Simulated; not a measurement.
# TiCr2: a trial structure relaxed, part 3 of 4

Where does TiCr2 go from the start given, structure reported for this formula (P6_3/mmc, No. 194)?

DFT PBE, scalar-relativistic, plane waves, PAW. Earlier steps stand in the parts before.

**4. Relaxing cell and atoms**

input.yaml reads:

```yaml
crystal:
  lattice:
    - [4.8729092967, 0.0, 0.0]
    - [-2.4364546484, 4.2200632413, 0.0]
    - [0.0, 0.0, 7.8563972762]
  atoms:
    - { symbol: Ti, position: [0.3333333333, 0.6666666667, 0.0606405239] }
    - { symbol: Ti, position: [0.6666666667, 0.3333333333, 0.5606405239] }
    - { symbol: Ti, position: [0.3333333333, 0.6666666667, 0.4393594761] }
    - { symbol: Ti, position: [0.6666666667, 0.3333333333, 0.9393594761] }
    - { symbol: Cr, position: [0.8301727952, 0.6603455903, 0.25] }
    - { symbol: Cr, position: [0.1698272048, 0.8301727952, 0.75] }
    - { symbol: Cr, position: [0.3396544097, 0.1698272048, 0.25] }
    - { symbol: Cr, position: [0.1698272048, 0.3396544097, 0.75] }
    - { symbol: Cr, position: [0.8301727952, 0.1698272048, 0.25] }
    - { symbol: Cr, position: [0.6603455903, 0.8301727952, 0.75] }
    - { symbol: Cr, position: [0.0, 0.0, 0.0] }
    - { symbol: Cr, position: [0.0, 0.0, 0.5] }
basis:
  ecutwfc: 420
kpoints:
  mp_grid: { grid: [12, 12, 6] }
hamiltonian:
  xc: pbe
scf:
  occupations: { method: gaussian, width: 0.1 }
output:
  forces: true
  stress: true
  eigenvalues: true
relax:
  adjacent_minimum: "off"
  f_tol: 0.01
  max_steps: 80
  cell: { stress_tol: 0.05 }
```

The run is started by

```
> dft run input.yaml --threads 1 --pin off --max-ram 2560MiB --backend cpu --events-out ev --progress --plain --runs-dir out
```

Output:

```text
Warning: RAYON_NUM_THREADS=1 ignored (pool sized by the plan → 1); use --threads N
Engine: dft, x86_64-unknown-linux-gnu
Pseudopotentials: kind: paw
Pseudopotential: Ti, paw, valence charge 12, recommended cutoff 420 eV (normal), Ti.paw
Pseudopotential: Cr, paw, valence charge 14, recommended cutoff 420 eV (normal), Cr.paw
Functional definition: PBE
  parameter kappa = 0.804
  parameter beta = 0.06672455060314922
  exchange = pbe_x(kappa = kappa, mu = beta*pi^2/3)
  correlation = pbe_c(beta = beta)
Crystal: 12 atoms, lattice volume = 161.559 Å³
Basis set: ecut = 420 eV, 3141 PW (Γ), exchange–correlation on 72×72×108 points (8 copies of the dense FFT grid, shifted against one another)
Bands: 96, of which v1, the nominal top of the filled ones, is band 80 counted from 1 (79 counted from 0)
Symmetry: 24 space group operations
Space group: P63/mmc (ITA 194), of the structure as read, at distance tolerance 5.4e-5 Å
k-points: 76 of 864
Non-local potential: Ti, projectors of the file, l = 0: 3, l = 1: 2, l = 2: 3, l = 3: 1
Non-local potential: Cr, projectors of the file, l = 0: 3, l = 1: 2, l = 2: 3, l = 3: 1
PAW form: soft (Blöchl's): semilocal exchange-correlation on the pseudo side does not see the compensation charge
PAW one-centre angular grid: Ti, 590 points (default); XC on 64 Gauss nodes
PAW one-centre angular grid: Cr, 590 points (default); XC on 64 Gauss nodes
Initial density: superposition of atomic densities (neutral atoms: chi_scale 0, normalization atom), corrected by the library's trained network
Initial wavefunctions: pseudopotential atomic-orbital guess
Functional: x = pbe(κ = 0.804, μ = 0.2195149727645171), c = pbe(β = 0.06672455060314922)
SCF iter   1: F=—  HF=-37021.772491 eV  |F-HF|=—  |Δ(HF+E_count)|=         —  Δρ=2.70e-3  dr2=8.87e-3  ethr=1.77e-3  ⟨swp⟩=6.5  Hψ=25884  notcnv=0
preconditioner: auto → Kerker (q_TF=auto, 2.724 Å⁻¹)  [metal: Δε(μ)=0.032 eV  Ē_g=3.020 eV  σ=0.100 eV  W_gap=0.18  n_scr=54 (ndim 8)  ℏωp=23.4 eV  f_vac=0.000  D(μ)=7.33/eV (n_scr^D=66)]
SCF iter   2: F=—  HF=-37021.778158 eV  |F-HF|=—  |Δ(HF+E_count)|=   5.67e-3  Δρ=1.74e-3  dr2=3.67e-3  ethr=5.55e-6  ⟨swp⟩=2.2  Hψ=10781  notcnv=0
SCF iter   3: F=—  HF=-37021.777965 eV  |F-HF|=—  |Δ(HF+E_count)|=   1.93e-4  Δρ=6.95e-4  dr2=7.44e-4  ethr=2.30e-6  ⟨swp⟩=2.0  Hψ=8876  notcnv=0
SCF iter   4: F=—  HF=-37021.777845 eV  |F-HF|=—  |Δ(HF+E_count)|=   1.20e-4  Δρ=1.78e-4  dr2=7.91e-5  ethr=4.65e-7  ⟨swp⟩=2.0  Hψ=9127  notcnv=0
SCF iter   5: F=—  HF=-37021.777713 eV  |F-HF|=—  |Δ(HF+E_count)|=   1.31e-4  Δρ=1.44e-4  dr2=3.99e-5  ethr=4.94e-8  ⟨swp⟩=2.0  Hψ=8878  notcnv=0
SCF iter   6: F=—  HF=-37021.777710 eV  |F-HF|=—  |Δ(HF+E_count)|=   3.68e-6  Δρ=4.08e-5  dr2=3.54e-6  ethr=2.49e-8  ⟨swp⟩=2.0  Hψ=7785  notcnv=0
SCF iter   7: F=—  HF=-37021.777709 eV  |F-HF|=—  |Δ(HF+E_count)|=   3.53e-7  Δρ=8.56e-6  dr2=1.45e-7  ethr=2.21e-9  ⟨swp⟩=2.0  Hψ=8753  notcnv=0
SCF iter   8: F=-37021.777709 eV  HF=-37021.777709 eV  |F-HF|=1.12e-8  |Δ(HF+E_count)|=   9.82e-9  Δρ=2.59e-6  dr2=1.25e-8  ethr=6.25e-11  ⟨swp⟩=8.4  Hψ=22069  notcnv=0
SCF 1 converged in 8 iterations: F = -37021.777709 eV  dr2 = 1.25e-8
relax step   1: F+E_penalty+E_count = -37021.77770936 eV  Δ(F+E_penalty+E_count) = +0.000e0 eV  max|allowed force component| = 4.083e-2 eV/Å  Δτ_max = 0.0000 Å  P = -0.006 GPa  Ω = 161.559 Å³  (8 SCF iters, dr2 threshold 1.00e-7 eV, accepted)
Crystal: 12 atoms, lattice volume = 161.537 Å³
Initial density: handed on by an earlier stage of this run
Initial wavefunctions: those handed on with the density
iter 1 solved again at ethr=1.44e-7 eV; its pass at ethr=3.10e-3 eV (dr2=2.30e-4 eV) is discarded
SCF iter   1: F=—  HF=-37021.779100 eV  |F-HF|=—  |Δ(HF+E_count)|=         —  Δρ=4.33e-4  dr2=2.22e-4  ethr=1.44e-7  ⟨swp⟩=2.5  Hψ=33598  notcnv=0
preconditioner: auto → Kerker (q_TF=auto, 2.724 Å⁻¹)  [metal: Δε(μ)=0.030 eV  Ē_g=3.019 eV  σ=0.100 eV  W_gap=0.17  n_scr=54 (ndim 8)  ℏωp=23.4 eV  f_vac=0.000  D(μ)=7.29/eV (n_scr^D=66)]
SCF iter   2: F=—  HF=-37021.778976 eV  |F-HF|=—  |Δ(HF+E_count)|=   1.24e-4  Δρ=2.16e-4  dr2=4.35e-5  ethr=1.38e-7  ⟨swp⟩=1.0  Hψ=7296  notcnv=0
SCF iter   3: F=—  HF=-37021.778970 eV  |F-HF|=—  |Δ(HF+E_count)|=   5.52e-6  Δρ=6.01e-5  dr2=5.42e-6  ethr=2.72e-8  ⟨swp⟩=1.1  Hψ=7580  notcnv=0
iter 4 did not close the SCF: its close was put off for the readings that it lacked (scf_convergence_deferred on its scf_iter line)
SCF iter   4: F=-37021.778969 eV  HF=-37021.778970 eV  |F-HF|=5.19e-7  |Δ(HF+E_count)|=   6.40e-7  Δρ=1.74e-5  dr2=6.21e-7  ethr=3.39e-9  ⟨swp⟩=2.0  Hψ=9124  notcnv=0
iter 5 did not close the SCF: its close was put off for the readings that it lacked (scf_convergence_deferred on its scf_iter line)
SCF iter   5: F=-37021.778969 eV  HF=-37021.778969 eV  |F-HF|=2.97e-8  |Δ(HF+E_count)|=   5.43e-8  Δρ=4.69e-6  dr2=3.22e-8  ethr=3.88e-10  ⟨swp⟩=2.0  Hψ=9353  notcnv=0
SCF iter   6: F=-37021.778969 eV  HF=-37021.778969 eV  |F-HF|=4.22e-9  |Δ(HF+E_count)|=   8.80e-9  Δρ=1.77e-6  dr2=4.47e-9  ethr=2.01e-11  ⟨swp⟩=1.2  Hψ=20383  notcnv=0
SCF 2 converged in 6 iterations: F = -37021.778969 eV  dr2 = 4.47e-9
relax step   2: F+E_penalty+E_count = -37021.77896947 eV  Δ(F+E_penalty+E_count) = -1.260e-3 eV  max|allowed force component| = 1.674e-2 eV/Å  Δτ_max = 0.0012 Å  P = +0.001 GPa  Ω = 161.537 Å³  energy of the carried Pulay correction = +7.829e-6 eV  (6 SCF iters, dr2 threshold 6.76e-7 eV, accepted)
Crystal: 12 atoms, lattice volume = 161.538 Å³
iter 1 solved again at ethr=9.05e-7 eV; its pass at ethr=3.10e-3 eV (dr2=1.45e-3 eV) is discarded
SCF iter   1: F=—  HF=-37021.779152 eV  |F-HF|=—  |Δ(HF+E_count)|=         —  Δρ=7.61e-4  dr2=1.40e-3  ethr=9.05e-7  ⟨swp⟩=2.1  Hψ=30390  notcnv=0
preconditioner: auto → Kerker (q_TF=auto, 2.724 Å⁻¹)  [metal: Δε(μ)=0.016 eV  Ē_g=3.020 eV  σ=0.100 eV  W_gap=0.09  n_scr=54 (ndim 8)  ℏωp=23.4 eV  f_vac=0.000  D(μ)=7.24/eV (n_scr^D=66)]
SCF iter   2: F=—  HF=-37021.779055 eV  |F-HF|=—  |Δ(HF+E_count)|=   9.78e-5  Δρ=3.16e-4  dr2=2.82e-4  ethr=8.75e-7  ⟨swp⟩=1.0  Hψ=7296  notcnv=0
SCF iter   3: F=—  HF=-37021.779000 eV  |F-HF|=—  |Δ(HF+E_count)|=   5.50e-5  Δρ=1.36e-4  dr2=5.69e-5  ethr=1.76e-7  ⟨swp⟩=2.1  Hψ=8952  notcnv=0
SCF iter   4: F=—  HF=-37021.778870 eV  |F-HF|=—  |Δ(HF+E_count)|=   1.30e-4  Δρ=4.72e-5  dr2=4.48e-6  ethr=3.56e-8  ⟨swp⟩=2.0  Hψ=9687  notcnv=0
SCF iter   5: F=—  HF=-37021.778869 eV  |F-HF|=—  |Δ(HF+E_count)|=   4.21e-7  Δρ=9.60e-6  dr2=1.48e-7  ethr=2.80e-9  ⟨swp⟩=2.0  Hψ=8911  notcnv=0
SCF iter   6: F=-37021.778869 eV  HF=-37021.778869 eV  |F-HF|=1.20e-8  |Δ(HF+E_count)|=   3.89e-8  Δρ=3.03e-6  dr2=1.50e-8  ethr=6.55e-11  ⟨swp⟩=5.3  Hψ=23323  notcnv=0
SCF 3 converged in 6 iterations: F = -37021.778869 eV  dr2 = 1.50e-8
relax step   3: F+E_penalty+E_count = -37021.77886944 eV  Δ(F+E_penalty+E_count) = +1.000e-4 eV  max|allowed force component| = 4.781e-2 eV/Å  Δτ_max = 0.0050 Å  P = -0.007 GPa  Ω = 161.538 Å³  energy of the carried Pulay correction = +7.330e-6 eV  (6 SCF iters, dr2 threshold 1.05e-7 eV, rejected (line search))
[... 12 lines left out ...]
relax step   4: F+E_penalty+E_count = -37021.77919797 eV  Δ(F+E_penalty+E_count) = -2.285e-4 eV  max|allowed force component| = 4.477e-3 eV/Å  Δτ_max = 0.0010 Å  P = +0.003 GPa  Ω = 161.531 Å³  energy of the carried Pulay correction = +9.731e-6 eV  (8 SCF iters, accepted)
[... 11 lines left out ...]
relax step   5: F+E_penalty+E_count = -37021.77924100 eV  Δ(F+E_penalty+E_count) = -4.303e-5 eV  max|allowed force component| = 2.065e-3 eV/Å  Δτ_max = 0.0004 Å  P = -0.001 GPa  Ω = 161.532 Å³  energy of the carried Pulay correction = +9.439e-6 eV  (6 SCF iters, dr2 threshold 1.82e-8 eV, accepted)
Initial wavefunctions: pseudopotential atomic-orbital guess (no wavefunctions were taken with the density)
iter 1 solved again at ethr=5.01e-6 eV; its pass at ethr=3.10e-3 eV (dr2=8.01e-3 eV) is discarded
SCF iter   1: F=—  HF=-37021.779291 eV  |F-HF|=—  |Δ(HF+E_count)|=         —  Δρ=8.59e-5  dr2=2.69e-7  ethr=5.01e-6  ⟨swp⟩=2.6  Hψ=36798  notcnv=0
eigensolver tolerance schedule: the retry pair's looser diagonalisation over-reported the residual by 29806.89 of it (diagonalisation noise at an unbounded share of the residual, at the tolerance the schedule requests for it); recorded, not acted on — ethr = c·dr2/N_el stays at c = 1.0e-1
preconditioner: auto → Kerker (q_TF=auto, 2.724 Å⁻¹)  [metal: Δε(μ)=0.021 eV  Ē_g=3.019 eV  σ=0.100 eV  W_gap=0.12  n_scr=54 (ndim 8)  ℏωp=23.4 eV  f_vac=0.000  D(μ)=7.26/eV (n_scr^D=66)]
SCF iter   2: F=—  HF=-37021.779226 eV  |F-HF|=—  |Δ(HF+E_count)|=   6.50e-5  Δρ=4.38e-5  dr2=8.96e-8  ethr=1.68e-10  ⟨swp⟩=3.1  Hψ=15471  notcnv=0
SCF iter   3: F=—  HF=-37021.779231 eV  |F-HF|=—  |Δ(HF+E_count)|=   5.31e-6  Δρ=1.34e-5  dr2=9.44e-9  ethr=5.60e-11  ⟨swp⟩=2.0  Hψ=9129  notcnv=0
SCF iter   4: F=—  HF=-37021.779232 eV  |F-HF|=—  |Δ(HF+E_count)|=   5.48e-7  Δρ=8.61e-7  dr2=1.35e-9  ethr=5.90e-12  ⟨swp⟩=1.0  Hψ=7297  notcnv=0
SCF iter   5: F=—  HF=-37021.779232 eV  |F-HF|=—  |Δ(HF+E_count)|=  1.02e-10  Δρ=3.25e-7  dr2=1.59e-10  ethr=1.00e-12  ⟨swp⟩=1.0  Hψ=7313  notcnv=0
SCF iter   6: F=-37021.779232 eV  HF=-37021.779232 eV  |F-HF|=2.18e-11  |Δ(HF+E_count)|=  2.91e-11  Δρ=1.31e-7  dr2=2.35e-11  ethr=1.00e-12  ⟨swp⟩=4.2  Hψ=20831  notcnv=0
SCF 6 converged in 6 iterations: F = -37021.779232 eV  dr2 = 2.35e-11
relax step   6: F+E_penalty+E_count = -37021.77923163 eV  Δ(F+E_penalty+E_count) = +9.365e-6 eV  max|allowed force component| = 2.086e-3 eV/Å  Δτ_max = 0.0000 Å  P = -0.001 GPa  Ω = 161.532 Å³  stress off target by 1.89e-3 GPa  SCF on the basis re-selected at this cell (its energy is not comparable with the rows above)  (6 SCF iters)
basis re-selected at this cell: Δ(F+E_penalty+E_count) = +9.365e-6 eV, ΔP = +0.000 GPa vs the last step (what re-selecting the basis moved, of the pressure what is left beyond the Pulay correction that the steps carried, after the strain that the cell walked since its last selection, with what the two solves' SCF thresholds leave and, on support functions, any second-order correction that the steps lacked; it is no measure of the basis error at this ecutwfc). This SCF's stress stands 1.89e-3 GPa from its target on what of the cell is left free (relax.cell.stress_tol is 5.00e-2 GPa) and its largest allowed force component is 2.09e-3 eV/Å (relax.f_tol is 1.00e-2 eV/Å): within both
SCF converged after 6 iterations
Free energy (F): -37021.779232 eV
Harris-Foulkes:  -37021.779232 eV  (|F-HF|=2.18e-11)
Internal energy: -37021.742956 eV  (E = F + TS)
E sigma→0 (E₀):  -37021.761094 eV
Entropy (-TS):   -0.036276 eV (-3.023 meV/atom)
Fermi energy:    16.448981 eV
--- Per-component energies (eV) ---
  E_band       = -1909.081213
  E_kinetic    = 3834.932694
  E_local      = -13839.663030  (includes V_loc(G=0)·N_el)
  E_nonlocal   = 658.507115
  E_hartree    = 5977.232183
  E_xc         = -1511.601476
  E_vxc        = -1919.054430  (∫ρ·V_xc dr)
  E_paw        = -13748.799864  (= ΣΔE_a)
  E_vpaw       = -2598.271011  (= ΣTr[D̂ρ^β])
  E_aug_tail   = 0.003620  (compensation charges beyond the density's cutoff)
  E_ewald      = -18392.354200
  E_smearing   = -0.036276  (= −TS)
  E_closure    = -0.000000  (closes the sum)
  Σ components = -37021.779232   (vs F -37021.779232, Δ=0.00e0)
--- Forces (eV/Å), atoms counted from 1 ---
  atom   1  Ti     0.00000000    -0.00000000    -0.00052924
  atom   2  Ti    -0.00000000     0.00000000    -0.00052924
  atom   3  Ti     0.00000000    -0.00000000     0.00052924
  atom   4  Ti    -0.00000000     0.00000000     0.00052924
  atom   5  Cr     0.00000000    -0.00208580    -0.00000000
  atom   6  Cr     0.00180636    -0.00104290    -0.00000000
  atom   7  Cr     0.00180636     0.00104290    -0.00000000
  atom   8  Cr    -0.00000000     0.00208580     0.00000000
  atom   9  Cr    -0.00180636     0.00104290     0.00000000
  atom  10  Cr    -0.00180636    -0.00104290     0.00000000
  atom  11  Cr     0.00000000    -0.00000000     0.00000000
  atom  12  Cr     0.00000000    -0.00000000    -0.00000000
  max |Σ_I F_I| component: 9.76e-18 eV/Å
--- Stress (GPa, compression-positive) ---
       -0.001889       0.000000       0.000000
        0.000000      -0.001889      -0.000000
        0.000000      -0.000000       0.000542
  P = ⅓ Tr σ = -0.0011 GPa (-0.011 kbar)
--- Band table (eV; the first three rows and the last of 76) ---
  k-point 0: bands = ["-54.9321", "-54.8830", "-54.7642", "-54.7289", "-54.7289", "-54.7288", "-54.7288", "-54.7142", "-40.0385", "-40.0232", "-39.9923", "-39.9762", "-26.8747", "-26.7260", "-26.5652", "-26.3953", "-26.3953", "-26.3582", "-26.3582", "-26.3389", "-26.3389", "-26.2191", "-26.1031", "-26.1031", "-26.0971", "-26.0971", "-26.0062", "-25.8917", "-25.8915", "-25.8753", "-25.8753", "-25.8089", "-25.7911", "-25.7911", "-25.7695", "-25.7695", "-16.3535", "-16.3523", "-16.3387", "-16.3387", "-16.3270", "-16.3270", "-16.2070", "-16.2011", "-16.1719", "-16.1719", "-16.1582", "-16.1582", "9.6317", "11.7725", "12.3444", "12.5304", "13.1652", "13.1814", "13.5569", "13.5569", "13.8499", "13.8499", "13.9932", "14.1035", "14.1212", "14.1212", "14.7228", "14.7228", "14.8501", "14.8501", "15.1820", "15.2944", "15.2944", "15.3308", "15.3308", "15.8741", "15.8741", "16.1784", "16.1784", "16.2985", "16.3196", "16.3196", "17.0812", "17.1739", "17.1739", "17.2478", "17.2677", "17.2677", "17.3010", "17.5068", "17.5068", "17.6564", "17.6564", "17.6867", "17.6867", "17.7002", "17.8060", "18.0383", "18.0383", "18.0613"]
  k-point 1: bands = ["-54.9295", "-54.8875", "-54.7596", "-54.7289", "-54.7289", "-54.7288", "-54.7288", "-54.7168", "-40.0377", "-40.0247", "-39.9907", "-39.9770", "-26.8688", "-26.7469", "-26.5359", "-26.3945", "-26.3945", "-26.3686", "-26.3686", "-26.3218", "-26.3218", "-26.2504", "-26.1542", "-26.1542", "-26.0459", "-26.0459", "-25.9808", "-25.8917", "-25.8915", "-25.8851", "-25.8851", "-25.8173", "-25.7882", "-25.7882", "-25.7702", "-25.7702", "-16.3529", "-16.3519", "-16.3380", "-16.3380", "-16.3278", "-16.3278", "-16.2071", "-16.2020", "-16.1709", "-16.1709", "-16.1590", "-16.1590", "9.7129", "11.3905", "12.5341", "12.5634", "13.0817", "13.4376", "13.5745", "13.5745", "13.8254", "13.8254", "13.8340", "14.1534", "14.1534", "14.2064", "14.6588", "14.6588", "14.8724", "14.8724", "15.1979", "15.1979", "15.2614", "15.4443", "15.4443", "15.9144", "15.9144", "16.1396", "16.1396", "16.3037", "16.3047", "16.3047", "16.9670", "17.1122", "17.2299", "17.2299", "17.2672", "17.2672", "17.3777", "17.4839", "17.4839", "17.6408", "17.6408", "17.6522", "17.6522", "17.7072", "17.7987", "18.0860", "18.0860", "18.3206"]
  k-point 2: bands = ["-54.9222", "-54.8984", "-54.7485", "-54.7289", "-54.7289", "-54.7288", "-54.7288", "-54.7243", "-40.0355", "-40.0282", "-39.9871", "-39.9794", "-26.8512", "-26.7861", "-26.4719", "-26.3921", "-26.3921", "-26.3798", "-26.3798", "-26.3182", "-26.2907", "-26.2907", "-26.2054", "-26.2054", "-25.9946", "-25.9946", "-25.9306", "-25.9112", "-25.9112", "-25.8916", "-25.8915", "-25.8421", "-25.7822", "-25.7822", "-25.7726", "-25.7726", "-16.3518", "-16.3512", "-16.3359", "-16.3359", "-16.3300", "-16.3300", "-16.2070", "-16.2040", "-16.1683", "-16.1683", "-16.1614", "-16.1614", "9.9517", "10.8319", "12.5454", "12.6085", "13.2715", "13.6231", "13.6231", "13.6461", "13.7566", "13.7657", "13.7657", "14.2077", "14.2401", "14.2401", "14.5190", "14.5190", "14.9258", "14.9258", "15.0955", "15.0955", "15.5138", "15.5940", "15.5940", "15.8996", "15.8996", "16.1388", "16.1388", "16.2216", "16.2717", "16.2717", "16.7949", "16.9185", "17.2746", "17.2746", "17.3138", "17.3138", "17.4526", "17.4526", "17.5443", "17.5443", "17.5974", "17.6926", "17.6926", "17.7262", "17.7791", "18.0640", "18.0640", "18.5552"]
  k-point 75: bands = ["-54.8433", "-54.8433", "-54.8222", "-54.8222", "-54.7289", "-54.7289", "-54.7108", "-54.7108", "-40.0159", "-40.0159", "-39.9997", "-39.9997", "-26.5512", "-26.5512", "-26.4474", "-26.4474", "-26.3225", "-26.3225", "-26.2604", "-26.2604", "-26.2483", "-26.2483", "-26.2437", "-26.2437", "-26.0419", "-26.0419", "-26.0162", "-26.0162", "-26.0140", "-26.0140", "-25.9339", "-25.9339", "-25.8606", "-25.8606", "-25.8035", "-25.8035", "-16.3662", "-16.3662", "-16.3580", "-16.3580", "-16.2897", "-16.2897", "-16.2221", "-16.2221", "-16.1746", "-16.1746", "-16.1436", "-16.1436", "12.4967", "12.4967", "12.8049", "12.8049", "12.9372", "12.9372", "13.5857", "13.5857", "14.2084", "14.2084", "14.5152", "14.5152", "14.5902", "14.5902", "14.8471", "14.8471", "14.9242", "14.9242", "15.1174", "15.1174", "15.1212", "15.1212", "15.1231", "15.1231", "15.3939", "15.3939", "15.7382", "15.7382", "15.7775", "15.7775", "16.2078", "16.2078", "16.5200", "16.5200", "16.7297", "16.7297", "17.0407", "17.0407", "17.4348", "17.4348", "17.7510", "17.7510", "18.1811", "18.1811", "18.3991", "18.3991", "18.4089", "18.4089"]
--- Relaxed structure (5 steps of the walk, 4 accepted, 1 SCFs on fresh bases) ---
  F+E_penalty+E_count = -37021.77923163 eV   max|allowed force component| = 2.086e-3 eV/Å   (the final SCF, on the basis selected at the relaxed cell)
  cell:  # Å, volume = 161.5322 Å³
    - [4.881100547271783, 2.8915996614305195e-11, -2.369306633189491e-34]
    - [-2.4405502736609344, 4.2271570723490335, 1.744256880343372e-34]
    - [-3.8199385718226495e-34, 1.0418014286789045e-34, 7.82876079192905]
  atoms:
    - { symbol: Ti, position: [0.33333333333333326, 0.6666666666666666, 0.06059375715576242] }
    - { symbol: Ti, position: [0.6666666666666667, 0.3333333333333333, 0.5605937571557623] }
    - { symbol: Ti, position: [0.33333333333333326, 0.6666666666666666, 0.43940624284423746] }
    - { symbol: Ti, position: [0.6666666666666667, 0.3333333333333333, 0.9394062428442376] }
    - { symbol: Cr, position: [0.8300091825578375, 0.6600183651156751, 0.25] }
    - { symbol: Cr, position: [0.1699908174421625, 0.8300091825578376, 0.75] }
    - { symbol: Cr, position: [0.33998163488432487, 0.1699908174421624, 0.25] }
    - { symbol: Cr, position: [0.16999081744216243, 0.33998163488432487, 0.75] }
    - { symbol: Cr, position: [0.8300091825578377, 0.16999081744216243, 0.25] }
    - { symbol: Cr, position: [0.6600183651156751, 0.8300091825578375, 0.75] }
    - { symbol: Cr, position: [-1.9848065754196724e-20, -8.262796313969708e-21, -6.900123137675092e-21] }
    - { symbol: Cr, position: [-1.9848065754196757e-20, -8.26279631396973e-21, 0.5] }
```

Wall time 2.1 min (1 thread of AMD EPYC 9B45 (Zen 5), shared host); peak memory 1.1 GiB.

Relaxation path:

```csv
step,E - E(step 1) (eV/cell),largest force component (eV/Å),pressure (GPa),volume (Å³)
1,0.0000,0.0408,-0.01,161.56
2,-0.0013,0.0167,0.00,161.54
3,-0.0012,0.0478,-0.01,161.54
4,-0.0015,0.0045,0.00,161.53
5,-0.0015,0.0021,0.00,161.53
6,-0.0015,0.0021,0.00,161.53
```

Step 1 is the start. Step 6 repeats the geometry before it on a plane-wave basis chosen anew for that cell, so its energy need not be comparable with the rows above. Step 3 was tried and not accepted.

|  | before | after | change |
| --- | --- | --- | --- |
| a (Å) | 4.873 | 4.881 | +0.2 % |
| b (Å) | 4.873 | 4.881 | +0.2 % |
| c (Å) | 7.856 | 7.829 | -0.4 % |
| volume (Å³/atom) | 13.46 | 13.46 | 0.0 % |
| shortest distance (Å) | 2.390 | 2.392 | +0.1 % |
| space group (0.01 Å) | P6_3/mmc | P6_3/mmc | same |

Forces and stress were held to the start's 24 operations: a distortion of lower symmetry was not tested.

(Continued in part 4 of 4.)
